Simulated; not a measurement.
**CuH2CN2Cl: energies, forces and stress near the listed structure**

How do energy, forces, pressure and gap of CuH2CN2Cl change under distortions that keep the symmetry? Each case is one self-consistent run.

Method: DFT PBE+D3(BJ), scalar-relativistic, plane waves, PAW.

### Step 1. The structure to begin with

It takes space group Pnma (No. 62, orthorhombic). The conventional cell has a = 10.540 Å, b = 4.089 Å, c = 13.423 Å, α = 90.00°, β = 90.00°, γ = 90.00°. Cu (site symmetry m) has 3 Cl at 2.17 to 2.66 Å in its first shell of neighbours. H (site symmetry m) is surrounded by 1 N at 1.02 Å. Around H (site symmetry m) lie 1 N at 1.01 Å. C (site symmetry m) is surrounded by 1 N at 1.18 Å. N (site symmetry m) has 1 C at 1.18 Å and 1 N at 1.31 Å in its first shell of neighbours. N (site symmetry m) is surrounded by 2 H at 1.01 to 1.02 Å. Cl (site symmetry m) is surrounded by 3 Cu at 2.17 to 2.66 Å.

Coordinates:

```cif
data_structure
_symmetry_space_group_name_H-M 'Pnma'
_symmetry_Int_Tables_number 62
_cell_length_a 10.5402
_cell_length_b 4.0889
_cell_length_c 13.4233
_cell_angle_alpha 90.000
_cell_angle_beta 90.000
_cell_angle_gamma 90.000
_cell_volume 578.51
loop_
_atom_site_label
_atom_site_type_symbol
_atom_site_symmetry_multiplicity
_atom_site_Wyckoff_symbol
_atom_site_fract_x
_atom_site_fract_y
_atom_site_fract_z
_atom_site_occupancy
Cu1 Cu 4 c 0.99963 0.25000 0.59202 1
H1 H 4 c 0.64705 0.25000 0.26230 1
H2 H 4 c 0.68861 0.25000 0.39141 1
C1 C 4 c 0.39352 0.25000 0.37932 1
N1 N 4 c 0.50303 0.25000 0.35958 1
N2 N 4 c 0.62403 0.25000 0.33584 1
Cl1 Cl 4 c 0.06825 0.25000 0.40098 1
```

The structure comes from the Materials Project (structure only).

### Step 2. Reference: the cell as listed

The input, input.yaml:

```yaml
crystal:
  lattice:
    - [10.540174, 0.0, 0.0]
    - [0.0, 4.088894, 0.0]
    - [0.0, 0.0, 13.423347]
  atoms:
    - { symbol: Cu, position: [0.999627, 0.25, 0.592024], spin: 1.0 }
    - { symbol: Cu, position: [0.499627, 0.25, 0.907976], spin: 1.0 }
    - { symbol: Cu, position: [0.000373, 0.75, 0.407976], spin: 1.0 }
    - { symbol: Cu, position: [0.500373, 0.75, 0.092024], spin: 1.0 }
    - { symbol: H, position: [0.64705, 0.25, 0.262299] }
    - { symbol: H, position: [0.14705, 0.25, 0.237701] }
    - { symbol: H, position: [0.35295, 0.75, 0.737701] }
    - { symbol: H, position: [0.85295, 0.75, 0.762299] }
    - { symbol: H, position: [0.688611, 0.25, 0.391407] }
    - { symbol: H, position: [0.188611, 0.25, 0.108593] }
    - { symbol: H, position: [0.311389, 0.75, 0.608593] }
    - { symbol: H, position: [0.811389, 0.75, 0.891407] }
    - { symbol: C, position: [0.393519, 0.25, 0.379318] }
    - { symbol: C, position: [0.893519, 0.25, 0.120682] }
    - { symbol: C, position: [0.606481, 0.75, 0.620682] }
    - { symbol: C, position: [0.106481, 0.75, 0.879318] }
    - { symbol: "N", position: [0.503027, 0.25, 0.359584] }
    - { symbol: "N", position: [0.003027, 0.25, 0.140416] }
    - { symbol: "N", position: [0.496973, 0.75, 0.640416] }
    - { symbol: "N", position: [0.996973, 0.75, 0.859584] }
    - { symbol: "N", position: [0.624034, 0.25, 0.335843] }
    - { symbol: "N", position: [0.124034, 0.25, 0.164157] }
    - { symbol: "N", position: [0.375966, 0.75, 0.664157] }
    - { symbol: "N", position: [0.875966, 0.75, 0.835843] }
    - { symbol: Cl, position: [0.068246, 0.25, 0.400982] }
    - { symbol: Cl, position: [0.568246, 0.25, 0.099018] }
    - { symbol: Cl, position: [0.931754, 0.75, 0.599018] }
    - { symbol: Cl, position: [0.431754, 0.75, 0.900982] }
basis:
  ecutwfc: 420
kpoints:
  mp_grid: { grid: [4, 8, 2] }
hamiltonian:
  xc: pbe
  dispersion: d3bj
scf:
  occupations: { method: gaussian, width: 0.02 }
output:
  forces: true
  stress: true
  eigenvalues: true
  populations: true
magnetization:
  spin_polarized: true
```

Run with:

```console
$ dft run input.yaml --threads 4 --pin off --max-ram 7168MiB --backend cpu --events-out ev --progress --plain --runs-dir out
```

What it wrote, shortened:

```text
Warning: RAYON_NUM_THREADS=4 ignored (pool sized by the plan → 4); use --threads N
[...]
Pseudopotentials: kind: paw
Pseudopotential: Cu, paw, valence charge 19, recommended cutoff 420 eV (normal), Cu.paw
Pseudopotential: H, paw, valence charge 1, recommended cutoff 420 eV (normal), H.paw
Pseudopotential: C, paw, valence charge 4, recommended cutoff 420 eV (normal), C.paw
Pseudopotential: N, paw, valence charge 5, recommended cutoff 420 eV (normal), N.paw
Pseudopotential: Cl, paw, valence charge 7, recommended cutoff 420 eV (normal), Cl.paw
Functional definition: PBE
[...]
Crystal: 28 atoms, lattice volume = 578.515 Å³
Basis set: ecut = 420 eV, 11327 PW (Γ), exchange–correlation on 144×60×180 points (8 copies of the dense FFT grid, shifted against one another)
Bands: 114, of which v1, the nominal top of the filled ones, is band 84 counted from 1 (83 counted from 0)
Symmetry: 8 space group operations
Space group: Pnma (ITA 62), of the structure as read, at distance tolerance 8.3e-5 Å
Magnetic group: BNS 62.441 (UNI 539), of the structure as read, at distance tolerance 8.3e-5 Å
k-points: 30 of 64
[...]
Starting moments: Σ|m| = 4 μB on 4 of 28 sites
[...]
SCF iter   1: F=—  HF=-35032.520803 eV  |F-HF|=—  |Δ(HF+E_count)|=         —  Δρ=8.82e-2 (↑3.51e-2 ↓8.82e-2)  dr2=5.95e1  dr2_m=8.27e0  M=0.000 μB ∫|m|=0.312 μB  β_m=0.30  ethr=3.10e-3  ⟨swp⟩=6.6  Hψ=31172  notcnv=0  defer=464
[...]
spin=Collinear: Resta preconditioning applied to the charge; magnetization (m = ρ↑ − ρ↓) channel mixes plain (no charge-response kernel on spin).
[...]
WARN: the starting moments were not kept: the SCF closed with an absolute magnetisation of 1.8e-5 μB, where they sum to 4 μB in size (4 sites). That is at most 0.1 of that sum. Measured as dr2_m measures the in/out step, that magnetisation stands 3.4e-11 eV from none, at or under the [...]
  atom   1  Cu    -0.12426170     0.00000000    -0.09120252
  atom   2  Cu    -0.12426170     0.00000000     0.09120252
  atom   3  Cu     0.12426170     0.00000000     0.09120252
  atom   4  Cu     0.12426170     0.00000000    -0.09120252
  atom   5  H      0.05411315     0.00000000     0.04990309
  atom   6  H      0.05411315     0.00000000    -0.04990309
  atom   7  H     -0.05411315    -0.00000000    -0.04990309
  atom   8  H     -0.05411315    -0.00000000     0.04990309
[...]
--- Stress (GPa, compression-positive) ---
       -0.592884       0.000000       0.000000
        0.000000      -0.230942      -0.000000
        0.000000      -0.000000      -0.180843
  P = ⅓ Tr σ = -0.3349 GPa (-3.349 kbar)
--- Band table (eV; the first three rows and the last of 60) ---
[...]
--- Löwdin populations: 28 sites ---
  site symbol       q [e]    m [muB]
     0     Cu     18.4233     0.0000
     1     Cu     18.4233     0.0000
     2     Cu     18.4233     0.0000
     3     Cu     18.4233     0.0000
     4      H      0.6676    -0.0000
     5      H      0.6676    -0.0000
     6      H      0.6676    -0.0000
     7      H      0.6676    -0.0000
     8      H      0.6456    -0.0000
     9      H      0.6456    -0.0000
    10      H      0.6456    -0.0000
    11      H      0.6456    -0.0000
    12      C      4.1603     0.0000
    13      C      4.1603     0.0000
    14      C      4.1603     0.0000
    15      C      4.1603     0.0000
    16      N      4.9042    -0.0000
    17      N      4.9042    -0.0000
    18      N      4.9042    -0.0000
    19      N      4.9042    -0.0000
    20      N      5.4202     0.0000
    21      N      5.4202     0.0000
    22      N      5.4202     0.0000
    23      N      5.4202     0.0000
    24     Cl      7.4266    -0.0000
    25     Cl      7.4266    -0.0000
    26     Cl      7.4266    -0.0000
    27     Cl      7.4266    -0.0000
  spilling = 0.008383 (of n_electrons = 168.000000)
```

Wall time 4.7 min (4 threads of Arm Neoverse N1, shared host); peak memory 3.4 GiB.

Per atom:

```csv
atom,Löwdin electrons
Cu1,18.42
Cu2,18.42
Cu3,18.42
Cu4,18.42
H5,0.67
H6,0.67
H7,0.67
H8,0.67
H9,0.65
H10,0.65
H11,0.65
H12,0.65
C13,4.16
C14,4.16
C15,4.16
C16,4.16
N17,4.90
N18,4.90
N19,4.90
N20,4.90
N21,5.42
N22,5.42
N23,5.42
N24,5.42
Cl25,7.43
Cl26,7.43
Cl27,7.43
Cl28,7.43
```

The Löwdin counts miss 1.41 of the 168 electrons, which the atomic orbitals do not span, so they are no charges.

[end of part 1 of 2]
